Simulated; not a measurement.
# C₂H₆F₂S₂Si: a spread of methods and bases, part 2 of 2

Gaussian basis; the settings change from run to run. Earlier steps stand in the parts before.

### 7 wPBEh/cc-pVTZ

Set apart from the defaults: charge -1, multiplicity 2, restricted open-shell orbitals, relativity set to none, the search for lower states set to full.

The input, in.yaml:

```yaml
crystal:
  periodic: [false, false, false]
  atoms:
    - {symbol: C, position_ang: [-2.079982, 1.501772, -0.054775]}
    - {symbol: S, position_ang: [-0.528181, 1.167683, 0.837707]}
    - {symbol: Si, position_ang: [0.677990, 0.462341, -0.726631]}
    - {symbol: F, position_ang: [1.195219, 1.623716, -1.674421]}
    - {symbol: F, position_ang: [-0.212557, -0.471105, -1.659609]}
    - {symbol: S, position_ang: [2.370289, -0.520918, 0.013022]}
    - {symbol: C, position_ang: [1.551426, -1.917241, 0.847880]}
    - {symbol: H, position_ang: [-2.814290, 1.770815, 0.703332]}
    - {symbol: H, position_ang: [-1.958020, 2.334711, -0.744995]}
    - {symbol: H, position_ang: [-2.419115, 0.615513, -0.586998]}
    - {symbol: H, position_ang: [0.842069, -1.563540, 1.594012]}
    - {symbol: H, position_ang: [1.052115, -2.559821, 0.125028]}
    - {symbol: H, position_ang: [2.343437, -2.478827, 1.341347]}
basis:
  gaussian: {orbitals: cc-pVTZ}
total_charge: -1
magnetization: {spin_polarized: false, initial_magnetization: 1}
hamiltonian: {xc: {name: wPBEh}, pseudopotentials: {relativity: none}}
scf: {lower_state_search: full}
output: {forces: true}
```

Launch:

```sh
$ dft run in.yaml --threads 4 --pin off --events-out ev --progress --plain --max-ram 11315MiB
```

Standard output, shortened:

```text
Functional definition: wPBEh
  name "wPBEh"
  cite "Heyd, Scuseria & Ernzerhof, J. Chem. Phys. 118, 8207 (2003) doi:10.1063/1.1564060"
  cite "Krukau, Vydrov, Izmaylov & Scuseria, J. Chem. Phys. 125, 224106 (2006) doi:10.1063/1.2404663"
  cite "Heyd & Scuseria, J. Chem. Phys. 120, 7274 (2004) doi:10.1063/1.1668634"
  cite "Ernzerhof & Perdew, J. Chem. Phys. 109, 3313 (1998) doi:10.1063/1.476928"
  cite "Perdew, Burke & Ernzerhof, Phys. Rev. Lett. 77, 3865 (1996) doi:10.1103/PhysRevLett.77.3865"
  parent pbe
[...]
1850 factors; their error is unknown
134 factors; integrals over basis functions are off by at most 3.1e-7 eV
[...]
mean field -37145.46915027 eV, -1365.0708131691 hartree, gradient 2.0e-5 eV, S^2 0.750000; 14 other end points of the search recorded, 0 dependent functions left out
[...]
Atom 3 at     1.195219     1.623716    -1.674421 Å, force     0.352717     0.711312    -0.762108 eV/Å
Atom 4 at    -0.212557    -0.471105    -1.659609 Å, force    -0.417272    -0.599321    -0.755814 eV/Å
Atom 5 at     2.370289    -0.520918     0.013022 Å, force     0.917981     0.575613    -0.871805 eV/Å
Atom 6 at     1.551426    -1.917241     0.847880 Å, force    -0.327124    -0.583055     0.502822 eV/Å
Atom 7 at    -2.814290     1.770815     0.703332 Å, force    -0.422217     0.096613     0.143278 eV/Å
Atom 8 at    -1.958020     2.334711    -0.744995 Å, force    -0.093298     0.184401    -0.264029 eV/Å
Atom 9 at    -2.419115     0.615513    -0.586998 Å, force     0.008489    -0.009122    -0.014711 eV/Å
Atom 10 at     0.842069    -1.563540     1.594012 Å, force    -0.164611     0.088189     0.132890 eV/Å
Atom 11 at     1.052115    -2.559821     0.125028 Å, force    -0.048439    -0.094274    -0.041572 eV/Å
Atom 12 at     2.343437    -2.478827     1.341347 Å, force     0.218310    -0.249856     0.117862 eV/Å
Dipole moment:    -0.120406    -0.076246    -0.208247 e Å
```

Run time: 86 s. Hardware: 4 threads of AMD EPYC 7R43, shared host; peak memory 1.8 GiB.

Largest force 1.944 eV/Å.

### 8 PBE/x2c-TZVPPall

Set apart from the defaults: density fitting with cc-pVTZ-jkfit, high accuracy.

in.yaml: that of step 7 with these lines changed.

```diff
@@ -17,7 +17,5 @@
 basis:
-  gaussian: {orbitals: cc-pVTZ}
-total_charge: -1
-magnetization: {spin_polarized: false, initial_magnetization: 1}
-hamiltonian: {xc: {name: wPBEh}, pseudopotentials: {relativity: none}}
-scf: {lower_state_search: full}
+  gaussian: {orbitals: x2c-TZVPPall, fitting: {mean_field: cc-pVTZ-jkfit}}
+hamiltonian: {xc: {name: PBE}}
+accuracy: high
 output: {forces: true}
```

Same command.

Standard output, shortened:

```text
Functional definition: PBE
  name "PBE"
  cite "Perdew, Burke & Ernzerhof, Phys. Rev. Lett. 77, 3865 (1996) doi:10.1103/PhysRevLett.77.3865"
  parent pbe
[...]
859 factors; integrals over basis functions are off by at most 1.3e0 eV
[...]
mean field -37223.97858906 eV, -1367.9559818291 hartree, gradient 4.6e-8 eV, S^2 0.000000; 0 other end points of the search recorded, 0 dependent functions left out
[...]
reference -37223.97859334 eV, -1367.9559819862 hartree; 41, 41 occupied and 293, 293 virtual orbitals, 859 factors
Total energy: -37223.97859334 eV, -1367.9559819862 hartree
Relativity: scalar
Atom 0 at    -2.079982     1.501772    -0.054775 Å, force    -0.082468     0.018937    -0.044210 eV/Å
Atom 1 at    -0.528181     1.167683     0.837707 Å, force     0.101300     0.061873     0.396253 eV/Å
Atom 2 at     0.677990     0.462341    -0.726631 Å, force     0.080674    -0.060510     0.482743 eV/Å
Atom 3 at     1.195219     1.623716    -1.674421 Å, force     0.261130     0.534615    -0.431411 eV/Å
Atom 4 at    -0.212557    -0.471105    -1.659609 Å, force    -0.403535    -0.432283    -0.435185 eV/Å
Atom 5 at     2.370289    -0.520918     0.013022 Å, force     0.403412     0.104970    -0.023171 eV/Å
Atom 6 at     1.551426    -1.917241     0.847880 Å, force    -0.040212    -0.074727     0.035781 eV/Å
Atom 7 at    -2.814290     1.770815     0.703332 Å, force    -0.155642     0.055979     0.149331 eV/Å
Atom 8 at    -1.958020     2.334711    -0.744995 Å, force     0.006185     0.168159    -0.141907 eV/Å
Atom 9 at    -2.419115     0.615513    -0.586998 Å, force    -0.085771    -0.168711    -0.111449 eV/Å
Atom 10 at     0.842069    -1.563540     1.594012 Å, force    -0.143420     0.054535     0.152221 eV/Å
Atom 11 at     1.052115    -2.559821     0.125028 Å, force    -0.101622    -0.143043    -0.130923 eV/Å
Atom 12 at     2.343437    -2.478827     1.341347 Å, force     0.159968    -0.119795     0.101925 eV/Å
Dipole moment:    -0.351425    -0.230562     0.254381 e Å
```

It took 9 s on 4 threads of AMD EPYC 7R43, shared host.

Largest force 0.735 eV/Å, dipole 2.36 D.

### 9 SPW92/ANO-RCC-VTZP

Options: a grid of angular degree 47.

in.yaml: that of step 8 with these lines changed.

```diff
@@ -17,5 +17,4 @@
 basis:
-  gaussian: {orbitals: x2c-TZVPPall, fitting: {mean_field: cc-pVTZ-jkfit}}
-hamiltonian: {xc: {name: PBE}}
-accuracy: high
+  gaussian: {orbitals: ANO-RCC-VTZP, final_grid: {core_spheres: 20, valence_spheres: 16, degree: 47}}
+hamiltonian: {xc: {name: SPW92}}
 output: {forces: true}
```

Same command.

Standard output, shortened:

```text
Functional definition: SPW92
  name "SPW92"
  cite "Dirac, Proc. Camb. Phil. Soc. 26, 376 (1930) doi:10.1017/S0305004100016108"
  cite "Slater, Phys. Rev. 81, 385 (1951) doi:10.1103/PhysRev.81.385"
  cite "Perdew & Wang, Phys. Rev. B 45, 13244 (1992) doi:10.1103/PhysRevB.45.13244"
[...]
2215 factors; their error is unknown
[...]
mean field -37083.81321770 eV, -1362.8049994389 hartree, gradient 2.7e-5 eV, S^2 0.000000; 0 other end points of the search recorded, 0 dependent functions left out
[...]
reference -37083.81329718 eV, -1362.8050023598 hartree; 41, 41 occupied and 265, 265 virtual orbitals, 2215 factors
Total energy: -37083.81329718 eV, -1362.8050023598 hartree
Relativity: scalar
Atom 0 at    -2.079982     1.501772    -0.054775 Å, force     0.346405    -0.078841     0.142406 eV/Å
Atom 1 at    -0.528181     1.167683     0.837707 Å, force    -0.018624    -0.015623    -0.060934 eV/Å
[...]
Atom 3 at     1.195219     1.623716    -1.674421 Å, force     0.090357     0.164305    -0.166634 eV/Å
Atom 4 at    -0.212557    -0.471105    -1.659609 Å, force    -0.178372    -0.130859    -0.163182 eV/Å
Atom 5 at     2.370289    -0.520918     0.013022 Å, force    -0.052389    -0.026410     0.025217 eV/Å
Atom 6 at     1.551426    -1.917241     0.847880 Å, force     0.124734     0.311541    -0.211797 eV/Å
Atom 7 at    -2.814290     1.770815     0.703332 Å, force    -0.186226     0.065153     0.205839 eV/Å
Atom 8 at    -1.958020     2.334711    -0.744995 Å, force     0.042468     0.228389    -0.182090 eV/Å
Atom 9 at    -2.419115     0.615513    -0.586998 Å, force    -0.083271    -0.268187    -0.156103 eV/Å
Atom 10 at     0.842069    -1.563540     1.594012 Å, force    -0.212325     0.129491     0.211515 eV/Å
Atom 11 at     1.052115    -2.559821     0.125028 Å, force    -0.135952    -0.173121    -0.208063 eV/Å
Atom 12 at     2.343437    -2.478827     1.341347 Å, force     0.219136    -0.138151     0.125451 eV/Å
Dipole moment:    -0.376314    -0.247510     0.277545 e Å
```

Run time: 12 s. Hardware: 4 threads of AMD EPYC 7R43, shared host; peak memory 0.88 GiB.

Largest force 0.446 eV/Å, dipole 2.54 D.

### 10 SVWN5/def2-TZVPP

in.yaml: that of step 9 with these lines changed.

```diff
@@ -17,4 +17,4 @@
 basis:
-  gaussian: {orbitals: ANO-RCC-VTZP, final_grid: {core_spheres: 20, valence_spheres: 16, degree: 47}}
-hamiltonian: {xc: {name: SPW92}}
+  gaussian: {orbitals: def2-TZVPP}
+hamiltonian: {xc: {name: SVWN5}}
 output: {forces: true}
```

Launched as before.

Standard output, shortened:

```text
Functional definition: SVWN5
  name "SVWN5"
  cite "Dirac, Proc. Camb. Phil. Soc. 26, 376 (1930) doi:10.1017/S0305004100016108"
  cite "Slater, Phys. Rev. 81, 385 (1951) doi:10.1103/PhysRev.81.385"
  cite "Vosko, Wilk & Nusair, Can. J. Phys. 58, 1200 (1980) doi:10.1139/p80-159"
[...]
1882 factors; their error is unknown
[...]
mean field -37003.69962453 eV, -1359.8608791932 hartree, gradient 4.9e-5 eV, S^2 0.000000; 0 other end points of the search recorded, 0 dependent functions left out
[...]
reference -37003.69966605 eV, -1359.8608807187 hartree; 41, 41 occupied and 293, 293 virtual orbitals, 1882 factors
Total energy: -37003.69966605 eV, -1359.8608807187 hartree
Atom 0 at    -2.079982     1.501772    -0.054775 Å, force     0.412723    -0.093268     0.187316 eV/Å
Atom 1 at    -0.528181     1.167683     0.837707 Å, force    -0.026908    -0.034042    -0.155120 eV/Å
[...]
Atom 3 at     1.195219     1.623716    -1.674421 Å, force     0.013265    -0.013766    -0.008803 eV/Å
Atom 4 at    -0.212557    -0.471105    -1.659609 Å, force    -0.042441     0.006996    -0.007084 eV/Å
Atom 5 at     2.370289    -0.520918     0.013022 Å, force    -0.158712    -0.040436     0.035880 eV/Å
Atom 6 at     1.551426    -1.917241     0.847880 Å, force     0.165332     0.371898    -0.247858 eV/Å
Atom 7 at    -2.814290     1.770815     0.703332 Å, force    -0.194053     0.068303     0.206663 eV/Å
Atom 8 at    -1.958020     2.334711    -0.744995 Å, force     0.039542     0.226184    -0.184387 eV/Å
Atom 9 at    -2.419115     0.615513    -0.586998 Å, force    -0.080538    -0.266256    -0.159966 eV/Å
Atom 10 at     0.842069    -1.563540     1.594012 Å, force    -0.216508     0.126733     0.209316 eV/Å
Atom 11 at     1.052115    -2.559821     0.125028 Å, force    -0.138911    -0.172478    -0.205058 eV/Å
Atom 12 at     2.343437    -2.478827     1.341347 Å, force     0.220510    -0.145388     0.130354 eV/Å
Dipole moment:    -0.371633    -0.240527     0.262897 e Å
```

It took 3.5 s on 4 threads of AMD EPYC 7R43, shared host.

Largest force 0.477 eV/Å, dipole 2.47 D.

### 11 All runs side by side

```tsv
level	charge	multiplicity	geometry	functions	energy (eV)	time
revPBE/aug-cc-pVDZ	0	1	relaxed	227	-37151.585	4.5 s
PBEsol/aug-pcseg-2	0	1	relaxed	472	-37068.925	20 s
B97/def2-TZVPP	0	1	relaxed, point charge	334	-37157.625	6 s
SPW92/def2-TZVPD	0	1	relaxed, point charge	343	-37004.069	4.9 s
revPBE0/def2-TZVPP	1	2	relaxed	334	-37145.875	31 s
wPBEh/cc-pVTZ	-1	2	relaxed	306	-37145.469	86 s
PBE/x2c-TZVPPall	0	1	relaxed	334	-37223.979	9 s
SPW92/ANO-RCC-VTZP	0	1	relaxed	306	-37083.813	12 s
SVWN5/def2-TZVPP	0	1	relaxed	334	-37003.700	3.5 s
```

### 12 What came out

This closing draws on all 2 parts.

```
                                         quantity                    value
                                             runs                        9
                                         quickest  SVWN5/def2-TZVPP, 3.5 s
                                          slowest      wPBEh/cc-pVTZ, 86 s
spread of total energies, same state and geometry                 220.3 eV
                  dipole, same state and geometry           2.36 to 2.54 D
```

Run time spans a factor of 25, from SVWN5/def2-TZVPP to wPBEh/cc-pVTZ. The jobs differ in tasks and options as well as level. Total energies at one charge and spin differ by 220 eV between levels, so only differences within one level mean anything. Some of these runs are scalar-relativistic and others not, which shifts the totals of all-electron atoms past neon by eV; core potentials, where a basis has them, take the core out of the total altogether. At the PBE0-D4/def2-TZVP geometry and in the same state, runs without warnings or point charges leave forces up to 0.73 eV/Å (PBE/x2c-TZVPPall). At that geometry and state the dipole changes by 8 % between the lowest and highest value.
